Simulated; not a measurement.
**Eu (Im-3m): the volume at zero pressure**

Aim: the volume at which the pressure of Eu (Im-3m) vanishes. The run doesn't test whether this is the element's stable form.

Computed with an electronic-structure code (DFT PBE+U (U_eff = 6 eV on Eu 4f), scalar-relativistic, plane waves, PAW, unless a step's input says otherwise).

These runs use a low cutoff (300 eV) and a coarse mesh on purpose, to show what cheap settings give: their numbers aren't properties of the material.

## (1) The system as given

The structure is cubic, space group Im-3m (No. 229). Conventional cell: a = 4.606 Å, b = 4.606 Å, c = 4.606 Å, α = 90.00°, β = 90.00°, γ = 90.00°. Eu (site symmetry m-3m) is surrounded by 8 Eu at 3.99 Å.

As a file:

```cif
data_structure
_symmetry_space_group_name_H-M 'Im-3m'
_symmetry_Int_Tables_number 229
_cell_length_a 4.6060
_cell_length_b 4.6060
_cell_length_c 4.6060
_cell_angle_alpha 90.000
_cell_angle_beta 90.000
_cell_angle_gamma 90.000
_cell_volume 97.72
loop_
_atom_site_label
_atom_site_type_symbol
_atom_site_symmetry_multiplicity
_atom_site_Wyckoff_symbol
_atom_site_fract_x
_atom_site_fract_y
_atom_site_fract_z
_atom_site_occupancy
Eu1 Eu 2 a 0.00000 0.00000 0.00000 1
```

Starting moments: Eu 7.00 μB.

## (2) First run, at the start cell

The input, input.yaml:

```yaml
crystal:
  lattice:
    - [-2.303, 2.303, 2.303]
    - [2.303, -2.303, 2.303]
    - [2.303, 2.303, -2.303]
  atoms:
    - { symbol: Eu, position: [0.0, 0.0, 0.0], spin: 7.0 }
basis:
  ecutwfc: 300
  ecutrho_ratio: 4
kpoints:
  mp_grid: { grid: [4, 4, 4] }
hamiltonian:
  xc: pbe
  hubbard: { sites: [{ species: Eu, l: f, u_eff: 6.0 }] }
scf:
  occupations: { method: gaussian, width: 0.05 }
output:
  forces: true
  stress: true
  eigenvalues: true
  populations: true
  hubbard: { sites: [{ species: Eu, l: f }] }
magnetization:
  spin_polarized: true
```

Launch:

```sh
dft run input.yaml --threads 1 --pin off --max-ram 2560MiB --backend cpu --events-out ev --progress --plain --runs-dir out
```

The log of the run:

```text
Warning: basis.ecutwfc = 300 eV is below the records' recommended 420 eV, and the density's cutoff is lower with it unless basis.ecutrho_ratio is high enough to keep the records' density cutoff: compare with a run at a higher cutoff
Warning: basis.ecutrho_ratio = 4 (ecutrho = 1200 eV) is below the records' recommended 1680 eV
Warning: RAYON_NUM_THREADS=1 ignored (pool sized by the plan → 1); use --threads N
Eu: projections on atomic orbitals take those of the free atom [Kr 4d10] 4f7 5s2 5p6 5d0 6s2, of charge +0.00 (hamiltonian.pseudopotentials.projection_atoms); the dataset's partial waves leave at most 1.0e-3 of an orbital's norm unspanned inside its sphere
Engine: dft, aarch64-unknown-linux-gnu
Pseudopotentials: kind: paw
Pseudopotential: Eu, paw, valence charge 17, recommended cutoff 420 eV (normal), Eu.paw
Functional definition: PBE
  parameter kappa = 0.804
  parameter beta = 0.06672455060314922
  exchange = pbe_x(kappa = kappa, mu = beta*pi^2/3)
  correlation = pbe_c(beta = beta)
Crystal: 1 atoms, lattice volume = 48.859 Å³
Basis set: ecut = 300 eV, 603 PW (Γ), exchange–correlation on 48×48×48 points (8 copies of the dense FFT grid, shifted against one another)
Bands: 18, of which v1, the nominal top of the filled ones, is band 9 counted from 1 (8 counted from 0)
Symmetry: 48 space group operations
Space group: Im-3m (ITA 229), of the structure as read, at distance tolerance 3.7e-5 Å
Magnetic group: BNS 229.140 (UNI 1642), of the structure as read, at distance tolerance 3.7e-5 Å
k-points: 8 of 64
Non-local potential: Eu, projectors of the file, l = 0: 3, l = 1: 2, l = 2: 2, l = 3: 3
PAW form: soft (Blöchl's): semilocal exchange-correlation on the pseudo side does not see the compensation charge
PAW one-centre angular grid: Eu, 590 points (default); XC on 64 Gauss nodes
Initial density: superposition of atomic densities (chi_scale 0.1, normalization cell)
Initial wavefunctions: pseudopotential atomic-orbital guess
Functional: x = pbe(κ = 0.804, μ = 0.2195149727645171), c = pbe(β = 0.06672455060314922)
SCF iter   1: F=—  HF=-8764.112421 eV  |F-HF|=—  |Δ(HF+E_count)|=         —  Δρ=6.44e-2 (↑6.44e-2 ↓3.21e-2)  dr2=1.92e0  dr2_m=6.00e-1  M=7.176 μB ∫|m|=7.176 μB  β_m=0.30  ethr=3.10e-3  ⟨swp⟩=5.0  Hψ=1201  notcnv=0
preconditioner: auto → none  [insulator: Δε(μ)=0.174 eV  Ē_g=9.020 eV  σ=0.050 eV  W_gap=0.88  n_scr=12 (ndim 8)  ℏωp=15.9 eV  f_vac=0.000  D(μ)=1.12/eV (n_scr^D=12)  ε∞_Penn≈4.1]
SCF iter   2: F=—  HF=-8764.775190 eV  |F-HF|=—  |Δ(HF+E_count)|=   6.63e-1  Δρ=3.13e-2 (↑3.13e-2 ↓1.89e-2)  dr2=2.03e-1  dr2_m=2.19e-1  M=7.269 μB ∫|m|=7.269 μB  β_m=0.39  ethr=3.10e-3  ⟨swp⟩=3.0  Hψ=781  notcnv=0
SCF iter   3: F=—  HF=-8765.702622 eV  |F-HF|=—  |Δ(HF+E_count)|=   9.27e-1  Δρ=1.55e-2 (↑1.55e-2 ↓8.80e-3)  dr2=2.59e-2  dr2_m=5.53e-2  M=7.344 μB ∫|m|=7.344 μB  β_m=0.61  ethr=1.19e-3  ⟨swp⟩=3.0  Hψ=633  notcnv=0
SCF iter   4: F=—  HF=-8766.220421 eV  |F-HF|=—  |Δ(HF+E_count)|=   5.18e-1  Δρ=5.87e-3 (↑5.87e-3 ↓1.05e-3)  dr2=1.14e-2  dr2_m=4.81e-3  M=7.407 μB ∫|m|=7.407 μB  β_m=0.80  ethr=1.52e-4  ⟨swp⟩=2.4  Hψ=619  notcnv=0
SCF iter   5: F=—  HF=-8766.229983 eV  |F-HF|=—  |Δ(HF+E_count)|=   9.56e-3  Δρ=3.29e-3 (↑3.29e-3 ↓4.01e-4)  dr2=5.67e-3  dr2_m=1.15e-3  M=7.401 μB ∫|m|=7.401 μB  β_m=0.67  ethr=6.69e-5  ⟨swp⟩=3.1  Hψ=684  notcnv=0
SCF iter   6: F=—  HF=-8766.229440 eV  |F-HF|=—  |Δ(HF+E_count)|=   5.43e-4  Δρ=1.30e-3 (↑1.30e-3 ↓1.23e-4)  dr2=8.43e-4  dr2_m=1.81e-4  M=7.402 μB ∫|m|=7.402 μB  β_m=0.84  ethr=3.34e-5  ⟨swp⟩=2.9  Hψ=565  notcnv=0
SCF iter   7: F=—  HF=-8766.229433 eV  |F-HF|=—  |Δ(HF+E_count)|=   6.71e-6  Δρ=1.17e-4 (↑1.17e-4 ↓1.95e-5)  dr2=7.06e-6  dr2_m=1.56e-6  M=7.403 μB ∫|m|=7.403 μB  β_m=0.92  ethr=4.96e-6  ⟨swp⟩=2.4  Hψ=525  notcnv=0
Initial density: handed on by an earlier stage of this run
iter 1 solved again at ethr=4.45e-8 eV; its pass at ethr=5.88e-6 eV (dr2=7.56e-6 eV) is discarded
SCF iter   1: F=—  HF=-8766.229434 eV  |F-HF|=—  |Δ(HF+E_count)|=         —  Δρ=1.36e-4 (↑1.36e-4 ↓1.95e-5)  dr2=9.16e-6  dr2_m=2.06e-6  M=7.403 μB ∫|m|=7.403 μB  ethr=4.45e-8  ⟨swp⟩=2.2  Hψ=2081  notcnv=0
iteration 1: the SCF starts in the orbital order of the open f shells that the search before it chose, by its bands or by converging an SCF in each of two, with that order's moments; no other order was found more than 0.2 meV higher (one found slightly lower counts as degenerate)
preconditioner: auto → none  [insulator: Δε(μ)=0.091 eV  Ē_g=14.309 eV  σ=0.050 eV  W_gap=0.67  n_scr=12 (ndim 8)  ℏωp=20.6 eV  f_vac=0.000  D(μ)=1.16/eV (n_scr^D=12)  ε∞_Penn≈3.1]
SCF iter   2: F=—  HF=-8766.229447 eV  |F-HF|=—  |Δ(HF+E_count)|=   1.32e-5  Δρ=2.36e-4 (↑2.36e-4 ↓4.59e-5)  dr2=3.32e-5  dr2_m=4.53e-6  M=7.403 μB ∫|m|=7.403 μB  β_m=0.30  ethr=4.45e-8  ⟨swp⟩=2.2  Hψ=476  notcnv=0
SCF iter   3: F=—  HF=-8766.229432 eV  |F-HF|=—  |Δ(HF+E_count)|=   1.51e-5  Δρ=1.78e-5 (↑1.78e-5 ↓6.00e-6)  dr2=2.35e-7  dr2_m=2.64e-8  M=7.403 μB ∫|m|=7.403 μB  β_m=0.31  ethr=4.45e-8  ⟨swp⟩=2.0  Hψ=427  notcnv=0
SCF iter   4: F=-8766.229432 eV  HF=-8766.229432 eV  |F-HF|=2.83e-8  |Δ(HF+E_count)|=   7.58e-8  Δρ=3.59e-6 (↑3.59e-6 ↓2.87e-6)  dr2=1.13e-9  dr2_m=3.77e-9  M=7.403 μB ∫|m|=7.403 μB  ethr=5.88e-10  ⟨swp⟩=5.7  Hψ=1257  notcnv=0
SCF 1 converged in 4 iterations: F = -8766.229432 eV  dr2 = 1.13e-9
SCF converged after 11 iterations (7 of them in the search for the orbital order of the open f shells)
Magnetization: 7.4030 μB (12.2015 up, 4.7985 down)
Absolute magnetization: 7.4030 μB (∫|ρ↑−ρ↓|, with the PAW one-centre terms)
Spin contamination: 0.0045 ħ² per cell (⟨S²⟩ above its minimum at these occupations)
Per-site moments (μB) at R_I (Å): [(7.156564791177139, 1.6454266165553386)]
Free energy (F): -8766.229432 eV
Harris-Foulkes:  -8766.229432 eV  (|F-HF|=2.83e-8)
Internal energy: -8766.227989 eV  (E = F + TS)
E sigma→0 (E₀):  -8766.228710 eV
Entropy (-TS):   -0.001444 eV (-1.444 meV/atom)
Fermi energy:    7.698280 eV
--- Per-component energies (eV) ---
  E_band       = -86.173789
  E_kinetic    = 345.883545
  E_local      = -2305.155476  (includes V_loc(G=0)·N_el)
  E_nonlocal   = 485.894176
  E_hartree    = 920.133773
  E_xc         = -174.050310
  E_vxc        = -198.703865  (∫ρ·V_xc dr)
  E_hubbard    = 0.047782  (on-site DFT+U / exact-exchange correction)
  E_vhub       = -20.862313  (the Hubbard potential's part of the band-sum identity)
  E_paw        = -6394.967030  (= ΣΔE_a)
  E_vpaw       = -233.497732  (= ΣTr[D̂ρ^β])
  E_aug_tail   = -0.000004  (compensation charges beyond the density's cutoff)
  E_ewald      = -1644.014444
  E_smearing   = -0.001444  (= −TS)
  E_closure    = -0.000000  (closes the sum)
  Σ components = -8766.229432   (vs F -8766.229432, Δ=0.00e0)
--- Forces (eV/Å), atoms counted from 1 ---
  atom   1  Eu     0.00000000    -0.00000000     0.00000000
  max |Σ_I F_I| component: 7.89e-30 eV/Å
--- Stress (GPa, compression-positive) ---
       -0.051773       0.000000      -0.000000
       -0.000000      -0.051773      -0.000000
        0.000000       0.000000      -0.051773
  P = ⅓ Tr σ = -0.0518 GPa (-0.518 kbar)
--- Band table (eV; the first three rows and the last of 16) ---
  k-point 0 ↑: bands = ["-33.7089", "-12.4152", "-12.4152", "-12.4152", "3.5177", "4.6473", "4.6473", "4.6473", "4.7920", "4.7920", "4.7920", "4.8391", "9.4940", "9.4940", "9.4940", "10.9281", "10.9281", "16.4365"]
  k-point 1 ↑: bands = ["-33.6990", "-12.5577", "-12.4622", "-12.4155", "4.6385", "4.6668", "4.7027", "4.7142", "4.7555", "4.7581", "4.7780", "4.8103", "8.7179", "8.8094", "10.6995", "10.7196", "11.0562", "16.1869"]
  k-point 2 ↑: bands = ["-33.6886", "-12.6951", "-12.5093", "-12.4160", "4.6541", "4.6883", "4.7080", "4.7770", "4.7884", "4.7971", "4.8107", "6.1344", "8.1030", "8.2638", "10.8050", "11.4686", "12.9146", "13.8237"]
  k-point 7 ↓: bands = ["-30.4660", "-10.2331", "-10.2331", "-10.2331", "7.6259", "7.6259", "12.5190", "12.5190", "12.5190", "13.7189", "13.7189", "13.7189", "15.1807", "15.5910", "15.5910", "15.5910", "15.6304", "15.6304"]
Occupation matrices written to <dir>
--- Löwdin populations: 1 site ---
  site symbol       q [e]    m [muB]
     0     Eu     16.9570     7.3882
  spilling = 0.002528 (of n_electrons = 17.000000)
--- Occupation matrices: 1 shell (run DFT+U table (all-electron-ortho-atomic); ε = 8.86e-3) ---
  Eu0 f_4F: site group Oh (m-3m)
  Eu0 f_4F up     Tr n = 6.9850  λ = 0.997 0.997 0.997 0.998 0.998 0.998 0.998  [7× z3 0.14 (T1u 0.43) T1u(0.43)]
  Eu0 f_4F dn     Tr n = 0.0009  λ = 0.000 0.000 0.000 0.000 0.000 0.000 0.000  [7× z3 0.14 (T1u 0.43) T1u(0.43)]
  Tr n, λ and their labels are of the run-group-symmetrised matrices; stabiliser: 48 of 96 elements of G0×{1,Θ} (closed), max defect 4.1e-15 at τ = 1.9e-3
```

Run time: 3.1 s. Hardware: 1 thread of Arm Neoverse V2, shared host; peak memory 0.3 GiB.

This gives: volume 48.859 Å³/atom, pressure -0.05 GPa, metallic, moments in the atoms' spheres Eu 7.16 μB.

## (3) The same volume, run 2

input.yaml, as its differences from that of step 2:

```diff
@@ -11,3 +11,3 @@
 kpoints:
-  mp_grid: { grid: [4, 4, 4] }
+  mp_grid: { grid: [6, 6, 6] }
 hamiltonian:
@@ -17,2 +17,3 @@
   occupations: { method: gaussian, width: 0.05 }
+  lower_state_search: "off"
 output:
@@ -25 +26,7 @@
   spin_polarized: true
+checkpoint:
+  read: start.run
+  write: ck
+  compress: false
+  write_wavefunctions: false
+  write_every: 100000
```

start.run holds the state that an earlier run reached from these same starting moments.

Launch:

```sh
dft run input.yaml --threads 1 --pin off --max-ram 2560MiB --backend cpu --events-out ev --progress --plain --runs-dir out
```

The log of the run:

```text
Warning: basis.ecutwfc = 300 eV is below the records' recommended 420 eV, and the density's cutoff is lower with it unless basis.ecutrho_ratio is high enough to keep the records' density cutoff: compare with a run at a higher cutoff
Warning: basis.ecutrho_ratio = 4 (ecutrho = 1200 eV) is below the records' recommended 1680 eV
Warning: RAYON_NUM_THREADS=1 ignored (pool sized by the plan → 1); use --threads N
Eu: projections on atomic orbitals take those of the free atom [Kr 4d10] 4f7 5s2 5p6 5d0 6s2, of charge +0.00 (hamiltonian.pseudopotentials.projection_atoms); the dataset's partial waves leave at most 1.0e-3 of an orbital's norm unspanned inside its sphere
[... 8 set-up lines as earlier in the session ...]
Crystal: 1 atoms, lattice volume = 48.859 Å³
Basis set: ecut = 300 eV, 603 PW (Γ), exchange–correlation on 48×48×48 points (8 copies of the dense FFT grid, shifted against one another)
Bands: 16, of which v1, the nominal top of the filled ones, is band 9 counted from 1 (8 counted from 0)
[... 2 set-up lines as earlier in the session ...]
Magnetic group: BNS 229.140 (UNI 1642), of the structure as read, at distance tolerance 3.7e-5 Å
k-points: 16 of 216
[... 3 set-up lines as earlier in the session ...]
Initial density: read from a saved state, or passed on in memory by an earlier SCF of this step, an earlier step, the calling program or the single point that the run made first
Starting moments: Σ|m| = 7 μB on 1 of 1 site; this step starts from the density that it was given
[... 2 set-up lines as earlier in the session ...]
iter 1 solved again at ethr=3.00e-6 eV; its pass at ethr=3.10e-3 eV (dr2=5.11e-4 eV) is discarded
SCF iter   1: F=—  HF=-8766.206831 eV  |F-HF|=—  |Δ(HF+E_count)|=         —  Δρ=1.00e-3 (↑1.00e-3 ↓8.20e-4)  dr2=5.06e-4  dr2_m=3.06e-4  M=7.480 μB ∫|m|=7.480 μB  β_m=0.30  ethr=3.00e-6  ⟨swp⟩=2.1  Hψ=3345  notcnv=0
preconditioner: auto → Kerker (q_TF=auto, 2.288 Å⁻¹)  [metal: Δε(μ)=0.041 eV  Ē_g=13.849 eV  σ=0.050 eV  W_gap=0.40  n_scr=12 (ndim 8)  ℏωp=20.6 eV  f_vac=0.000  D(μ)=2.03/eV (n_scr^D=18)]
spin=Collinear: Kerker preconditioning applied to the charge; magnetization (m = ρ↑ − ρ↓) channel mixes plain (no charge-response kernel on spin).
SCF iter   2: F=—  HF=-8766.207333 eV  |F-HF|=—  |Δ(HF+E_count)|=   5.03e-4  Δρ=8.38e-4 (↑8.38e-4 ↓7.18e-4)  dr2=3.41e-4  dr2_m=2.23e-4  M=7.493 μB ∫|m|=7.493 μB  β_m=0.54  ethr=2.98e-6  ⟨swp⟩=1.0  Hψ=512  notcnv=0
SCF iter   3: F=—  HF=-8766.208652 eV  |F-HF|=—  |Δ(HF+E_count)|=   1.32e-3  Δρ=1.95e-4 (↑1.47e-4 ↓1.95e-4)  dr2=3.39e-5  dr2_m=9.68e-6  M=7.522 μB ∫|m|=7.522 μB  β_m=0.60  ethr=2.00e-6  ⟨swp⟩=2.5  Hψ=897  notcnv=0
SCF iter   4: F=—  HF=-8766.208728 eV  |F-HF|=—  |Δ(HF+E_count)|=   7.63e-5  Δρ=1.24e-4 (↑1.22e-4 ↓1.24e-4)  dr2=3.24e-6  dr2_m=5.95e-6  M=7.526 μB ∫|m|=7.526 μB  β_m=0.80  ethr=1.99e-7  ⟨swp⟩=2.2  Hψ=750  notcnv=0
SCF iter   5: F=—  HF=-8766.208737 eV  |F-HF|=—  |Δ(HF+E_count)|=   9.22e-6  Δρ=6.10e-5 (↑5.22e-5 ↓6.10e-5)  dr2=1.95e-6  dr2_m=1.22e-6  M=7.525 μB ∫|m|=7.525 μB  β_m=0.76  ethr=1.90e-8  ⟨swp⟩=2.2  Hψ=771  notcnv=0
SCF iter   6: F=—  HF=-8766.208745 eV  |F-HF|=—  |Δ(HF+E_count)|=   7.81e-6  Δρ=2.89e-5 (↑2.65e-5 ↓2.89e-5)  dr2=4.17e-7  dr2_m=2.94e-7  M=7.525 μB ∫|m|=7.525 μB  β_m=0.88  ethr=1.15e-8  ⟨swp⟩=2.3  Hψ=660  notcnv=0
SCF iter   7: F=-8766.208748 eV  HF=-8766.208747 eV  |F-HF|=1.16e-7  |Δ(HF+E_count)|=   2.18e-6  Δρ=7.32e-6 (↑6.54e-6 ↓7.32e-6)  dr2=1.22e-8  dr2_m=2.00e-8  M=7.525 μB ∫|m|=7.525 μB  ethr=5.88e-10  ⟨swp⟩=3.3  Hψ=1909  notcnv=0
SCF 1 converged in 7 iterations: F = -8766.208748 eV  dr2 = 1.22e-8
SCF converged after 7 iterations
Magnetization: 7.5255 μB (12.2627 up, 4.7373 down)
Absolute magnetization: 7.5255 μB (∫|ρ↑−ρ↓|, with the PAW one-centre terms)
Spin contamination: 0.0044 ħ² per cell (⟨S²⟩ above its minimum at these occupations)
Per-site moments (μB) at R_I (Å): [(7.222474643954789, 1.6454266165553386)]
Free energy (F): -8766.208748 eV
Harris-Foulkes:  -8766.208747 eV  (|F-HF|=1.16e-7)
Internal energy: -8766.206954 eV  (E = F + TS)
E sigma→0 (E₀):  -8766.207851 eV
Entropy (-TS):   -0.001793 eV (-1.793 meV/atom)
Fermi energy:    7.643924 eV
--- Per-component energies (eV) ---
  E_band       = -85.782410
  E_kinetic    = 346.080616
  E_local      = -2305.539415  (includes V_loc(G=0)·N_el)
  E_nonlocal   = 485.741927
  E_hartree    = 920.468029
  E_xc         = -174.125578
  E_vxc        = -198.813991  (∫ρ·V_xc dr)
  E_hubbard    = 0.048065  (on-site DFT+U / exact-exchange correction)
  E_vhub       = -20.860849  (the Hubbard potential's part of the band-sum identity)
  E_paw        = -6394.866149  (= ΣΔE_a)
  E_vpaw       = -233.323311  (= ΣTr[D̂ρ^β])
  E_aug_tail   = -0.000004  (compensation charges beyond the density's cutoff)
  E_ewald      = -1644.014444
  E_smearing   = -0.001793  (= −TS)
  E_closure    = -0.000000  (closes the sum)
  Σ components = -8766.208748   (vs F -8766.208748, Δ=0.00e0)
--- Forces (eV/Å), atoms counted from 1 ---
  atom   1  Eu     0.00000000     0.00000000     0.00000000
  max |Σ_I F_I| component: 5.51e-31 eV/Å
--- Stress (GPa, compression-positive) ---
       -0.442877       0.000000      -0.000000
       -0.000000      -0.442877       0.000000
       -0.000000      -0.000000      -0.442877
  P = ⅓ Tr σ = -0.4429 GPa (-4.429 kbar)
--- Band table (eV; the first three rows and the last of 32) ---
  k-point 0 ↑: bands = ["-33.6860", "-12.3978", "-12.3978", "-12.3978", "3.4766", "4.6647", "4.6647", "4.6647", "4.8119", "4.8119", "4.8119", "4.8594", "9.4796", "9.4796", "9.4796", "10.9174"]
  k-point 1 ↑: bands = ["-33.6803", "-12.4702", "-12.4214", "-12.3979", "4.0118", "4.6827", "4.6937", "4.7012", "4.7926", "4.8001", "4.8030", "4.8387", "9.1105", "9.1572", "10.0444", "10.6154"]
  k-point 2 ↑: bands = ["-33.6709", "-12.6109", "-12.4687", "-12.3983", "4.6801", "4.7165", "4.7524", "4.7630", "4.7751", "4.8046", "4.8293", "5.3089", "8.2785", "8.5041", "10.8298", "11.1994"]
  k-point 15 ↓: bands = ["-30.4268", "-10.1927", "-10.1927", "-10.1927", "7.6856", "7.6856", "12.5861", "12.5861", "12.5861", "13.7576", "13.7576", "13.7576", "15.2111", "15.6182", "15.6182", "15.6182"]
Occupation matrices written to <dir>
--- Löwdin populations: 1 site ---
  site symbol       q [e]    m [muB]
     0     Eu     16.9634     7.5105
  spilling = 0.002150 (of n_electrons = 17.000000)
--- Occupation matrices: 1 shell (run DFT+U table (all-electron-ortho-atomic); ε = 7.77e-5) ---
  Eu0 f_4F: site group Oh (m-3m)
  Eu0 f_4F up     Tr n = 6.9848  λ = 0.997 0.997 0.997 0.998 0.998 0.998 0.998  [3× z(x2-y2) 0.33 (T2u 1.00) T2u(1.00) | xyz 1.00 (A2u 1.00) A2u(1.00) | 3× z3 0.33 (T1u 1.00) T1u(1.00)]
  Eu0 f_4F dn     Tr n = 0.0009  λ = 0.000 0.000 0.000 0.000 0.000 0.000 0.000  [3× z(x2-y2) 0.33 (T2u 1.00) T2u(1.00) | 3× z3 0.33 (T1u 1.00) T1u(1.00) | xyz 1.00 (A2u 1.00) A2u(1.00)]
  Tr n, λ and their labels are of the run-group-symmetrised matrices; stabiliser: 48 of 96 elements of G0×{1,Θ} (closed), max defect 4.0e-15 at τ = 1.6e-5
```

Wall time 1.8 s (1 thread of Arm Neoverse V2, shared host); peak memory 0.27 GiB.

In short: volume 48.859 Å³/atom, pressure -0.44 GPa, no gap, moments in the atoms' spheres Eu 7.22 μB.

[end of part 1 of 4]
